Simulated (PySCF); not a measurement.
**Selenium: the same states on changed settings**

The task here is to estimate one member of a computed series from the others.

Program: PySCF 2.14.0. Level of theory: unrestricted determinants in a Gaussian basis, no spin-orbit coupling in the energies. These are calculated values, not measurements, unless marked.

## What is computed

* Element: selenium (Z = 34)
* Basis: aug-cc-pVDZ-DK (6s5p3d, 36 functions)
* Hamiltonian: scalar relativity by spin-free X2C-1e
* State 1: Se: [Ar] 3d10 4s2 4p4, high-spin 3P determinant
* State 2: Se⁺: [Ar] 3d10 4s2 4p3, high-spin 4S determinant
* Methods: UHF, r2SCAN, M06-L, MP2, CCSD(T)
* Core shells frozen in the correlated runs: valence: [Ar] 3d10 (for Se)

The outer shells:

Se [Ar] 3d10 4s2 4p4
```
[Ar] core
3d [↑↓][↑↓][↑↓][↑↓][↑↓]
4s [↑↓]
4p [↑↓][↑ ][↑ ]
```

Se+ [Ar] 3d10 4s2 4p3
```
[Ar] core
3d [↑↓][↑↓][↑↓][↑↓][↑↓]
4s [↑↓]
4p [↑ ][↑ ][↑ ]
```

The sound run (aug-cc-pVDZ-DK, the spin-free X2C one-electron Hamiltonian (Gaussian nucleus), symmetry-adapted start, fine grid, valence correlation) gave:

```
species             method  energy (hartree)
     Se                UHF       -2427.96129
     Se             r2SCAN       -2429.68878
     Se              M06-L       -2429.61466
     Se      MP2 (valence)       -2428.03672
     Se  CCSD(T) (valence)       -2428.05456
    Se⁺                UHF       -2427.64781
    Se⁺             r2SCAN       -2429.33323
    Se⁺              M06-L       -2429.26371
    Se⁺      MP2 (valence)       -2427.70519
    Se⁺  CCSD(T) (valence)       -2427.72077
```

The runs were made by one driver on top of PySCF. The scripts below sum up each run's settings (the driver also hands on starting orbitals that pick excited configurations, and frozen orbitals as a list rather than a count), and the logs come from the driver's own runs.

The first run:

It was started by

```sh
$ OMP_NUM_THREADS=1 python atomrun2.py TASK.json OUT
```

Input file input.py:

```python
from pyscf import gto, scf, dft, mp, cc
import basis_set_exchange as bse
mol = gto.M(atom="Se 0 0 0", charge=0, spin=2, symmetry="D2h",
            basis=gto.basis.parse(bse.get_basis("aug-cc-pVDZ-DK", elements=["Se"], fmt="nwchem", header=False)),
            nucmod="G")
mf = scf.UHF(mol).sfx2c1e()
mf.irrep_nelec = {'Ag': (6, 6), 'B1g': (1, 1), 'B2g': (1, 1), 'B3g': (1, 1), 'B1u': (3, 2), 'B2u': (3, 3), 'B3u': (3, 2)}
mf.init_guess = "atom"
mf.max_cycle = 50
mf.kernel()
```

Steps of the session up to this table: Changed run, Se; Changed run, Se⁺: the ladder of methods.

One of the session's tables, all rows but one given; the rest of the session is left out.

Ionisation energy of Se:

```
 method  sound run (eV)
    UHF           8.530
 r2SCAN           9.675
  M06-L           9.550
    MP2           9.021
SCS-MP2               ?
   CCSD           9.064
CCSD(T)           9.083
```

**Question.** Estimate the row for SCS-MP2.

The run gave: sound run (eV): 9.040. In the column «sound run (eV)» it lies between MP2 (9.021) and CCSD (9.064).

Time and hardware: 20 of the runs behind this (PySCF) needed 0.01 to 1.2 s of wall time each (median 0.33 s), on one thread of Intel Xeon Platinum 8259CL. The hosts were shared, so the times are rough. Work shared with other runs, such as the integrals, isn't counted.
